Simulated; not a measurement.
# Al2Te3: one candidate structure, part 3 of 3

Aim: relax Al2Te3 from this start, structure listed in a database for this formula (P2_1/c, No. 14), and see where it ends.

DFT PBE, scalar-relativistic, plane waves, PAW.

## (4) Relaxation repeated from the new cell

input.yaml reads:

```yaml
crystal:
  lattice:
    - [7.278814037, 0.0, 0.0073152064]
    - [0.0, 13.1468446738, 0.0]
    - [-0.0446987521, 0.0, 15.5995838212]
  atoms:
    - { symbol: Al, position: [0.5806219978, 0.7501293904, 0.3041785269] }
    - { symbol: Al, position: [0.4193780022, 0.2501293904, 0.1958214731] }
    - { symbol: Al, position: [0.4193780022, 0.2498706096, 0.6958214731] }
    - { symbol: Al, position: [0.5806219978, 0.7498706096, 0.8041785269] }
    - { symbol: Al, position: [0.069565836, 0.9063295211, 0.314037353] }
    - { symbol: Al, position: [0.930434164, 0.4063295211, 0.185962647] }
    - { symbol: Al, position: [0.930434164, 0.0936704789, 0.685962647] }
    - { symbol: Al, position: [0.069565836, 0.5936704789, 0.814037353] }
    - { symbol: Al, position: [0.0794765237, 0.5900603566, 0.3028318016] }
    - { symbol: Al, position: [0.9205234763, 0.0900603566, 0.1971681984] }
    - { symbol: Al, position: [0.9205234763, 0.4099396434, 0.6971681984] }
    - { symbol: Al, position: [0.0794765237, 0.9099396434, 0.8028318016] }
    - { symbol: Al, position: [0.4306782941, 0.9330497843, 0.1875348427] }
    - { symbol: Al, position: [0.5693217059, 0.4330497843, 0.3124651573] }
    - { symbol: Al, position: [0.5693217059, 0.0669502157, 0.8124651573] }
    - { symbol: Al, position: [0.4306782941, 0.5669502157, 0.6875348427] }
    - { symbol: Te, position: [0.9103905216, 0.7435666289, 0.384762435] }
    - { symbol: Te, position: [0.0896094784, 0.2435666289, 0.115237565] }
    - { symbol: Te, position: [0.0896094784, 0.2564333711, 0.615237565] }
    - { symbol: Te, position: [0.9103905216, 0.7564333711, 0.884762435] }
    - { symbol: Te, position: [0.5823166078, 0.7642905103, 0.1398214932] }
    - { symbol: Te, position: [0.4176833922, 0.2642905103, 0.3601785068] }
    - { symbol: Te, position: [0.4176833922, 0.2357094897, 0.8601785068] }
    - { symbol: Te, position: [0.5823166078, 0.7357094897, 0.6398214932] }
    - { symbol: Te, position: [0.0757410846, 0.9168122546, 0.1417317235] }
    - { symbol: Te, position: [0.9242589154, 0.4168122546, 0.3582682765] }
    - { symbol: Te, position: [0.9242589154, 0.0831877454, 0.8582682765] }
    - { symbol: Te, position: [0.0757410846, 0.5831877454, 0.6417317235] }
    - { symbol: Te, position: [0.0824080484, 0.5751406115, 0.138490366] }
    - { symbol: Te, position: [0.9175919516, 0.0751406115, 0.361509634] }
    - { symbol: Te, position: [0.9175919516, 0.4248593885, 0.861509634] }
    - { symbol: Te, position: [0.0824080484, 0.9248593885, 0.638490366] }
    - { symbol: Te, position: [0.4094215349, 0.595435133, 0.3837295451] }
    - { symbol: Te, position: [0.5905784651, 0.095435133, 0.1162704549] }
    - { symbol: Te, position: [0.5905784651, 0.404564867, 0.6162704549] }
    - { symbol: Te, position: [0.4094215349, 0.904564867, 0.8837295451] }
    - { symbol: Te, position: [0.4244935194, 0.9229791305, 0.3597749647] }
    - { symbol: Te, position: [0.5755064806, 0.4229791305, 0.1402250353] }
    - { symbol: Te, position: [0.5755064806, 0.0770208695, 0.6402250353] }
    - { symbol: Te, position: [0.4244935194, 0.5770208695, 0.8597749647] }
basis:
  ecutwfc: 420
kpoints:
  mp_grid: { grid: [4, 2, 2] }
hamiltonian:
  xc: pbe
scf:
  occupations: { method: gaussian, width: 0.02 }
output:
  forces: true
  stress: true
  eigenvalues: true
relax:
  adjacent_minimum: "off"
  f_tol: 0.01
  max_steps: 80
  cell: { stress_tol: 0.05 }
```

Command:

```bash
dft run input.yaml --threads 8 --pin off --max-ram 20480MiB --backend cpu --events-out ev --progress --plain --runs-dir out
```

Output:

```text
Warning: RAYON_NUM_THREADS=8 ignored (pool sized by the plan → 8); use --threads N
Engine: dft, x86_64-unknown-linux-gnu
Pseudopotentials: kind: paw
Pseudopotential: Al, paw, valence charge 3, recommended cutoff 420 eV (normal), Al.paw
Pseudopotential: Te, paw, valence charge 16, recommended cutoff 420 eV (normal), Te.paw
Functional definition: PBE
  parameter kappa = 0.804
  parameter beta = 0.06672455060314922
  exchange = pbe_x(kappa = kappa, mu = beta*pi^2/3)
  correlation = pbe_c(beta = beta)
Crystal: 40 atoms, lattice volume = 1492.782 Å³
Basis set: ecut = 420 eV, 29151 PW (Γ), exchange–correlation on 100×180×216 points (8 copies of the dense FFT grid, shifted against one another)
Bands: 260, of which v1, the nominal top of the filled ones, is band 216 counted from 1 (215 counted from 0)
Symmetry: 4 space group operations
Space group: P21/c (ITA 14), of the structure as read, at distance tolerance 1.1e-4 Å
k-points: 12 of 16
Non-local potential: Al, projectors of the file, l = 0: 2, l = 1: 2, l = 2: 1
Non-local potential: Te, projectors of the file, l = 0: 2, l = 1: 2, l = 2: 2, l = 3: 2
PAW form: soft (Blöchl's): semilocal exchange-correlation on the pseudo side does not see the compensation charge
PAW one-centre angular grid: Al, 110 points (default); XC on 64 Gauss nodes
PAW one-centre angular grid: Te, 590 points (default); XC on 64 Gauss nodes
Initial density: superposition of atomic densities (neutral atoms: chi_scale 0, normalization atom), corrected by the library's trained network
Initial wavefunctions: pseudopotential atomic-orbital guess
Functional: x = pbe(κ = 0.804, μ = 0.2195149727645171), c = pbe(β = 0.06672455060314922)
SCF iter   1: F=—  HF=-176137.306440 eV  |F-HF|=—  |Δ(HF+E_count)|=         —  Δρ=1.19e-3  dr2=4.55e-2  ethr=1.77e-3  ⟨swp⟩=7.0  Hψ=12686  notcnv=0  defer=95
preconditioner: auto → Resta (q_TF=auto, 2.219 Å⁻¹)  ε∞=3.8  [insulator: Δε(μ)=1.868 eV  Ē_g=7.913 eV  σ=0.020 eV  W_gap=1.00  n_scr=274 (ndim 8)  ℏωp=13.3 eV  f_vac=0.122  D(μ)=0.00/eV (n_scr^D=0)  ε∞_Penn≈3.8]
SCF iter   2: F=—  HF=-176137.302642 eV  |F-HF|=—  |Δ(HF+E_count)|=   3.80e-3  Δρ=6.64e-4  dr2=1.03e-2  ethr=1.05e-5  ⟨swp⟩=3.0  Hψ=6410  notcnv=0  defer=438
SCF iter   3: F=—  HF=-176137.304734 eV  |F-HF|=—  |Δ(HF+E_count)|=   2.09e-3  Δρ=2.97e-4  dr2=2.04e-3  ethr=2.38e-6  ⟨swp⟩=2.0  Hψ=3640  notcnv=0  defer=438
SCF iter   4: F=—  HF=-176137.305704 eV  |F-HF|=—  |Δ(HF+E_count)|=   9.70e-4  Δρ=8.23e-5  dr2=2.03e-4  ethr=4.72e-7  ⟨swp⟩=2.0  Hψ=3597  notcnv=0  defer=438
SCF iter   5: F=—  HF=-176137.305819 eV  |F-HF|=—  |Δ(HF+E_count)|=   1.15e-4  Δρ=2.57e-5  dr2=2.51e-5  ethr=4.69e-8  ⟨swp⟩=2.0  Hψ=3834  notcnv=0  defer=438
SCF iter   6: F=—  HF=-176137.306251 eV  |F-HF|=—  |Δ(HF+E_count)|=   4.32e-4  Δρ=9.39e-6  dr2=3.17e-6  ethr=5.80e-9  ⟨swp⟩=2.0  Hψ=4314  notcnv=0  defer=438
SCF iter   7: F=—  HF=-176137.306254 eV  |F-HF|=—  |Δ(HF+E_count)|=   3.03e-6  Δρ=3.17e-6  dr2=3.73e-7  ethr=7.34e-10  ⟨swp⟩=2.0  Hψ=3834  notcnv=0  defer=438
SCF iter   8: F=-176137.306255 eV  HF=-176137.306255 eV  |F-HF|=2.00e-8  |Δ(HF+E_count)|=   4.08e-7  Δρ=1.30e-6  dr2=5.68e-8  ethr=2.31e-11  ⟨swp⟩=14.1  Hψ=16662  notcnv=0
SCF 1 converged in 8 iterations: F = -176137.306255 eV  dr2 = 5.68e-8
relax step   1: F+E_penalty+E_count = -176137.30625478 eV  Δ(F+E_penalty+E_count) = +0.000e0 eV  max|allowed force component| = 3.547e-3 eV/Å  Δτ_max = 0.0000 Å  P = +0.007 GPa  Ω = 1492.782 Å³  (8 SCF iters, dr2 threshold 1.00e-7 eV, accepted)
Initial density: handed on by an earlier stage of this run
Initial wavefunctions: pseudopotential atomic-orbital guess (no wavefunctions were taken with the density)
iter 1 solved again at ethr=6.15e-7 eV; its pass at ethr=3.10e-3 eV (dr2=2.65e-3 eV) is discarded
SCF iter   1: F=—  HF=-176137.305849 eV  |F-HF|=—  |Δ(HF+E_count)|=         —  Δρ=2.72e-6  dr2=1.51e-7  ethr=6.15e-7  ⟨swp⟩=5.2  Hψ=21427  notcnv=0
eigensolver tolerance schedule: the retry pair's looser diagonalisation over-reported the residual by 17630.10 of it (diagonalisation noise at an unbounded share of the residual, at the tolerance the schedule requests for it); recorded, not acted on — ethr = c·dr2/N_el stays at c = 1.0e-1
preconditioner: auto → Resta (q_TF=auto, 2.219 Å⁻¹)  ε∞=3.8  [insulator: Δε(μ)=1.885 eV  Ē_g=7.916 eV  σ=0.020 eV  W_gap=1.00  n_scr=274 (ndim 8)  ℏωp=13.3 eV  f_vac=0.121  D(μ)=0.00/eV (n_scr^D=0)  ε∞_Penn≈3.8]
SCF iter   2: F=—  HF=-176137.306255 eV  |F-HF|=—  |Δ(HF+E_count)|=   4.06e-4  Δρ=1.25e-6  dr2=4.57e-8  ethr=3.49e-11  ⟨swp⟩=4.0  Hψ=7508  notcnv=0
SCF iter   3: F=—  HF=-176137.306255 eV  |F-HF|=—  |Δ(HF+E_count)|=   8.73e-9  Δρ=8.31e-7  dr2=1.78e-8  ethr=1.06e-11  ⟨swp⟩=1.9  Hψ=3262  notcnv=0
SCF iter   4: F=—  HF=-176137.306255 eV  |F-HF|=—  |Δ(HF+E_count)|=   2.17e-8  Δρ=1.90e-7  dr2=1.65e-9  ethr=4.13e-12  ⟨swp⟩=2.0  Hψ=4147  notcnv=0
SCF iter   5: F=—  HF=-176137.306255 eV  |F-HF|=—  |Δ(HF+E_count)|=   3.41e-9  Δρ=1.87e-7  dr2=6.59e-10  ethr=1.00e-12  ⟨swp⟩=7.2  Hψ=11589  notcnv=0
SCF iter   6: F=-176137.306255 eV  HF=-176137.306255 eV  |F-HF|=8.73e-11  |Δ(HF+E_count)|=  1.46e-10  Δρ=1.18e-7  dr2=2.20e-10  ethr=1.00e-12  ⟨swp⟩=4.0  Hψ=8127  notcnv=0
SCF 2 converged in 6 iterations: F = -176137.306255 eV  dr2 = 2.20e-10
relax step   2: F+E_penalty+E_count = -176137.30625481 eV  Δ(F+E_penalty+E_count) = -3.559e-8 eV  max|allowed force component| = 3.555e-3 eV/Å  Δτ_max = 0.0000 Å  P = +0.007 GPa  Ω = 1492.782 Å³  stress off target by 9.90e-3 GPa  SCF on the basis re-selected at this cell (its energy is not comparable with the rows above)  (6 SCF iters)
basis re-selected at this cell: Δ(F+E_penalty+E_count) = -3.559e-8 eV, ΔP = -0.000 GPa vs the last step (what re-selecting the basis moved, of the pressure what is left beyond the Pulay correction that the steps carried, after the strain that the cell walked since its last selection, with what the two solves' SCF thresholds leave and, on support functions, any second-order correction that the steps lacked; it is no measure of the basis error at this ecutwfc). This SCF's stress stands 9.90e-3 GPa from its target on what of the cell is left free (relax.cell.stress_tol is 5.00e-2 GPa) and its largest allowed force component is 3.55e-3 eV/Å (relax.f_tol is 1.00e-2 eV/Å): within both
SCF converged after 6 iterations
Free energy (F): -176137.306255 eV
Harris-Foulkes:  -176137.306255 eV  (|F-HF|=8.73e-11)
Internal energy: -176137.306255 eV  (E = F + TS)
E sigma→0 (E₀):  -176137.306255 eV
Fermi energy:    5.252726 eV
--- Per-component energies (eV) ---
  E_band       = -7649.995139
  E_kinetic    = 4674.042148
  E_local      = -41101.221415  (includes V_loc(G=0)·N_el)
  E_nonlocal   = -7275.883024
  E_hartree    = 24091.286677
  E_xc         = -3601.407052
  E_vxc        = -2938.627536  (∫ρ·V_xc dr)
  E_paw        = -119380.434944  (= ΣΔE_a)
  E_vpaw       = -9190.873815  (= ΣTr[D̂ρ^β])
  E_aug_tail   = -0.004521  (compensation charges beyond the density's cutoff)
  E_ewald      = -33543.684123
  E_smearing   = -0.000000  (= −TS)
  E_closure    = 0.000000  (closes the sum)
  Σ components = -176137.306255   (vs F -176137.306255, Δ=0.00e0)
--- Forces (eV/Å), atoms counted from 1 ---
  atom   1  Al    -0.00034826    -0.00070607    -0.00076019
  atom   2  Al     0.00034826    -0.00070607     0.00076019
  atom   3  Al     0.00034826     0.00070607     0.00076019
  atom   4  Al    -0.00034826     0.00070607    -0.00076019
  atom   5  Al    -0.00157140     0.00009285    -0.00355455
  atom   6  Al     0.00157140     0.00009285     0.00355455
  atom   7  Al     0.00157140    -0.00009285     0.00355455
  atom   8  Al    -0.00157140    -0.00009285    -0.00355455
  atom   9  Al     0.00080254     0.00130462    -0.00256728
  atom  10  Al    -0.00080254     0.00130462     0.00256728
  atom  11  Al    -0.00080254    -0.00130462     0.00256728
  atom  12  Al     0.00080254    -0.00130462    -0.00256728
  atom  13  Al     0.00236721     0.00077442     0.00272347
  atom  14  Al    -0.00236721     0.00077442    -0.00272347
  atom  15  Al    -0.00236721    -0.00077442    -0.00272347
  atom  16  Al     0.00236721    -0.00077442     0.00272347
  atom  17  Te    -0.00039593     0.00028403     0.00088173
  atom  18  Te     0.00039593     0.00028403    -0.00088173
  atom  19  Te     0.00039593    -0.00028403    -0.00088173
  atom  20  Te    -0.00039593    -0.00028403     0.00088173
  atom  21  Te    -0.00034873     0.00050446     0.00045102
  atom  22  Te     0.00034873     0.00050446    -0.00045102
  atom  23  Te     0.00034873    -0.00050446    -0.00045102
  atom  24  Te    -0.00034873    -0.00050446     0.00045102
  atom  25  Te    -0.00084773    -0.00046018     0.00078592
  atom  26  Te     0.00084773    -0.00046018    -0.00078592
  atom  27  Te     0.00084773     0.00046018    -0.00078592
  atom  28  Te    -0.00084773     0.00046018     0.00078592
  atom  29  Te    -0.00038559     0.00044685     0.00189149
  atom  30  Te     0.00038559     0.00044685    -0.00189149
  atom  31  Te     0.00038559    -0.00044685    -0.00189149
  atom  32  Te    -0.00038559    -0.00044685     0.00189149
  atom  33  Te    -0.00034499     0.00084224     0.00079269
  atom  34  Te     0.00034499     0.00084224    -0.00079269
  atom  35  Te     0.00034499    -0.00084224    -0.00079269
  atom  36  Te    -0.00034499    -0.00084224     0.00079269
  atom  37  Te     0.00075402     0.00041317    -0.00094239
  atom  38  Te    -0.00075402     0.00041317     0.00094239
  atom  39  Te    -0.00075402    -0.00041317     0.00094239
  atom  40  Te     0.00075402    -0.00041317    -0.00094239
  max |Σ_I F_I| component: 4.34e-19 eV/Å
--- Stress (GPa, compression-positive) ---
        0.005317      -0.000000       0.001046
       -0.000000       0.005437      -0.000000
        0.001049      -0.000000       0.009664
  P = ⅓ Tr σ = 0.0068 GPa (0.068 kbar)
--- Band table (eV; the first three rows and the last of 12) ---
  k-point 0: bands = ["-32.0300", "-32.0300", "-32.0300", "-32.0300", "-32.0280", "-32.0280", "-32.0280", "-32.0280", "-32.0182", "-32.0182", "-32.0182", "-32.0182", "-32.0162", "-32.0162", "-32.0162", "-32.0162", "-31.9741", "-31.9741", "-31.9739", "-31.9739", "-31.9732", "-31.9732", "-31.9732", "-31.9732", "-31.9614", "-31.9614", "-31.9614", "-31.9614", "-31.9607", "-31.9607", "-31.9607", "-31.9607", "-31.9532", "-31.9532", "-31.9532", "-31.9532", "-31.9402", "-31.9402", "-31.9402", "-31.9402", "-31.9001", "-31.9001", "-31.9001", "-31.9001", "-31.8918", "-31.8918", "-31.8918", "-31.8918", "-31.8917", "-31.8917", "-31.8917", "-31.8917", "-31.8834", "-31.8834", "-31.8833", "-31.8833", "-31.8775", "-31.8775", "-31.8775", "-31.8775", "-31.8690", "-31.8690", "-31.8690", "-31.8690", "-31.8530", "-31.8530", "-31.8529", "-31.8529", "-31.8496", "-31.8496", "-31.8496", "-31.8496", "-31.8443", "-31.8443", "-31.8442", "-31.8442", "-31.8408", "-31.8408", "-31.8408", "-31.8408", "-31.3128", "-31.3128", "-31.3128", "-31.3128", "-31.3073", "-31.3073", "-31.3073", "-31.3073", "-31.2998", "-31.2998", "-31.2998", "-31.2998", "-31.2943", "-31.2943", "-31.2943", "-31.2943", "-31.1986", "-31.1986", "-31.1986", "-31.1986", "-31.1935", "-31.1935", "-31.1935", "-31.1935", "-31.1805", "-31.1805", "-31.1805", "-31.1805", "-31.1761", "-31.1761", "-31.1761", "-31.1761", "-31.1617", "-31.1617", "-31.1617", "-31.1617", "-31.1571", "-31.1571", "-31.1571", "-31.1571", "-7.3649", "-7.3085", "-7.0263", "-7.0017", "-6.9541", "-6.9249", "-6.4500", "-6.4281", "-6.3597", "-6.3543", "-6.3349", "-6.3295", "-6.2604", "-6.2397", "-6.2279", "-6.2235", "-5.9812", "-5.9472", "-5.7805", "-5.7716", "-5.6825", "-5.6728", "-5.6134", "-5.6048", "-1.2161", "-1.1870", "-0.9871", "-0.9110", "-0.8564", "-0.8242", "-0.7287", "-0.6984", "-0.3734", "-0.3581", "-0.3387", "-0.3046", "-0.2733", "0.0026", "0.2443", "0.3158", "0.6015", "0.6141", "0.6648", "0.7222", "1.0330", "1.1651", "1.2140", "1.2631", "1.3014", "1.3400", "1.6116", "1.6296", "1.6743", "1.6789", "1.7651", "1.8534", "1.8963", "2.0135", "2.0968", "2.1145", "2.1160", "2.1422", "2.1674", "2.2719", "2.4136", "2.4536", "2.4640", "2.5860", "2.6858", "2.6879", "2.6976", "2.7483", "2.7699", "2.7767", "2.7948", "2.8281", "2.8654", "2.9270", "2.9369", "2.9667", "3.0583", "3.0693", "3.1292", "3.1432", "3.1594", "3.4204", "3.4227", "3.5087", "3.7718", "3.8384", "3.8690", "3.9020", "4.2597", "4.2826", "4.2843", "4.3101", "6.2617", "6.3321", "6.3946", "6.4012", "6.4135", "6.6328", "6.6527", "6.6791", "6.7496", "6.8265", "6.9363", "7.1102", "7.1975", "7.2113", "7.4048", "7.4534", "7.5236", "7.5511", "7.8296", "7.8390", "7.8504", "7.9055", "7.9699", "8.0042", "8.0203", "8.0373", "8.0863", "8.2259", "8.2515", "8.2853", "8.2893", "8.3001", "8.3443", "8.3519", "8.3530", "8.3949", "8.4748", "8.4827", "8.5133", "8.6493", "8.6680", "8.8353", "8.8633", "8.9874"]
[... 3 lines left out ...]
--- Relaxed structure (1 steps of the walk, 1 accepted, 1 SCFs on fresh bases) ---
  F+E_penalty+E_count = -176137.30625481 eV   max|allowed force component| = 3.555e-3 eV/Å   (the final SCF, on the basis selected at the relaxed cell)
  cell:  # Å, volume = 1492.7821 Å³
    - [7.278814037, 0.0, 0.0073152064]
    - [0.0, 13.1468446738, 0.0]
    - [-0.0446987521, 0.0, 15.5995838212]
  atoms:
    - { symbol: Al, position: [0.5806219977999999, 0.7501293904, 0.30417852689999997] }
    - { symbol: Al, position: [0.41937800219999993, 0.2501293904, 0.19582147309999998] }
    - { symbol: Al, position: [0.4193780022, 0.2498706096, 0.6958214730999998] }
    - { symbol: Al, position: [0.5806219977999999, 0.7498706096, 0.8041785268999999] }
    - { symbol: Al, position: [0.06956583599999999, 0.9063295211, 0.31403735299999996] }
    - { symbol: Al, position: [0.9304341639999999, 0.4063295210999999, 0.18596264699999998] }
    - { symbol: Al, position: [0.9304341639999999, 0.0936704789, 0.6859626469999999] }
    - { symbol: Al, position: [0.06956583599999999, 0.5936704789, 0.8140373529999998] }
    - { symbol: Al, position: [0.0794765237, 0.5900603566, 0.30283180159999995] }
    - { symbol: Al, position: [0.9205234763, 0.0900603566, 0.19716819839999997] }
    - { symbol: Al, position: [0.9205234762999999, 0.4099396434, 0.6971681983999999] }
    - { symbol: Al, position: [0.07947652369999998, 0.9099396434, 0.8028318015999999] }
    - { symbol: Al, position: [0.43067829409999997, 0.9330497843000001, 0.18753484269999998] }
    - { symbol: Al, position: [0.5693217058999999, 0.4330497843, 0.31246515729999996] }
    - { symbol: Al, position: [0.5693217058999999, 0.0669502157, 0.8124651572999999] }
    - { symbol: Al, position: [0.43067829409999997, 0.5669502157, 0.6875348426999999] }
    - { symbol: Te, position: [0.9103905216, 0.7435666289, 0.38476243499999996] }
    - { symbol: Te, position: [0.0896094784, 0.24356662890000003, 0.11523756499999997] }
    - { symbol: Te, position: [0.0896094784, 0.2564333711, 0.6152375649999999] }
    - { symbol: Te, position: [0.9103905216, 0.7564333711, 0.8847624349999998] }
    - { symbol: Te, position: [0.5823166077999999, 0.7642905103000001, 0.13982149319999998] }
    - { symbol: Te, position: [0.4176833922, 0.2642905103, 0.36017850679999996] }
    - { symbol: Te, position: [0.41768339219999995, 0.2357094897, 0.8601785067999999] }
    - { symbol: Te, position: [0.5823166078, 0.7357094897, 0.6398214931999999] }
    - { symbol: Te, position: [0.07574108459999998, 0.9168122546, 0.14173172349999993] }
    - { symbol: Te, position: [0.9242589154, 0.41681225460000004, 0.35826827649999987] }
    - { symbol: Te, position: [0.9242589153999999, 0.0831877454, 0.8582682764999999] }
    - { symbol: Te, position: [0.07574108459999998, 0.5831877454, 0.6417317234999999] }
    - { symbol: Te, position: [0.0824080484, 0.5751406115, 0.13849036599999998] }
    - { symbol: Te, position: [0.9175919515999997, 0.0751406115, 0.3615096339999999] }
    - { symbol: Te, position: [0.9175919516, 0.4248593885, 0.8615096339999999] }
    - { symbol: Te, position: [0.0824080484, 0.9248593885, 0.6384903659999999] }
    - { symbol: Te, position: [0.40942153489999994, 0.595435133, 0.38372954509999996] }
    - { symbol: Te, position: [0.5905784651, 0.095435133, 0.11627045489999999] }
    - { symbol: Te, position: [0.5905784651000001, 0.404564867, 0.6162704548999999] }
    - { symbol: Te, position: [0.4094215349, 0.904564867, 0.8837295450999998] }
    - { symbol: Te, position: [0.42449351939999996, 0.9229791305, 0.3597749646999999] }
    - { symbol: Te, position: [0.5755064806, 0.4229791305000001, 0.1402250353] }
    - { symbol: Te, position: [0.5755064806, 0.0770208695, 0.6402250352999999] }
    - { symbol: Te, position: [0.4244935194, 0.5770208695, 0.8597749646999998] }
```

Wall time 41 s (8 threads of AMD EPYC 9R45 (Zen 5), shared host); peak memory 14 GiB.

The steps of the relaxation:

| step | energy from step 1 (eV/cell) | largest force component (eV/Å) | pressure (GPa) | volume (Å³) |
| --- | --- | --- | --- | --- |
| 1 | 0.0000 | 0.0035 | 0.01 | 1492.78 |
| 2 | 0.0000 | 0.0036 | 0.01 | 1492.78 |

Step 1 is the start. Step 2 repeats the geometry before it on a plane-wave basis chosen anew for that cell, so its energy need not be comparable with the rows above.

|  | before | after | change |
| --- | --- | --- | --- |
| a (Å) | 7.279 | 7.279 | 0.0 % |
| b (Å) | 13.147 | 13.147 | 0.0 % |
| c (Å) | 15.600 | 15.600 | 0.0 % |
| volume (Å³/atom) | 37.32 | 37.32 | 0.0 % |
| shortest distance (Å) | 2.571 | 2.571 | 0.0 % |
| space group (0.01 Å) | P2_1/c | P2_1/c | same |

Forces and stress were held to the start's 4 operations: a distortion of lower symmetry was not tested.

## (5) Results

The summary covers parts 1 to 3. Changes of volume or cell count from the first structure of part 1.

Formation energies count from the elements, computed with the same settings in runs not shown here.

```
                          quantity                                                                        value
                              cell  a = 7.279 Å, b = 13.147 Å, c = 15.600 Å, α = 90.00°, β = 90.11°, γ = 90.00°
                       space group                                                              P2_1/c (No. 14)
                            volume                                                                37.32 Å³/atom
                   gap on the mesh                                                                      1.89 eV
formation energy from the elements                                                               -0.456 eV/atom
```

In words: The space group stayed P2_1/c, and from the first guess the volume went from 34.90 to 37.32 Å³/atom. With -0.46 eV/atom it lies under the elements, which doesn't yet make it stable against other compounds of them. Spin-orbit coupling is left out, which matters for the bands of Te. Layers here are held mostly by dispersion, which this level lacks, so their spacing and the stiffness across them are unreliable there.

The gaps are Kohn-Sham values of a semilocal functional, not quasiparticle or optical gaps. Such gaps usually fall short of the measured ones; spin-orbit coupling, left out here, narrows gaps with Te, so the two errors partly cancel.
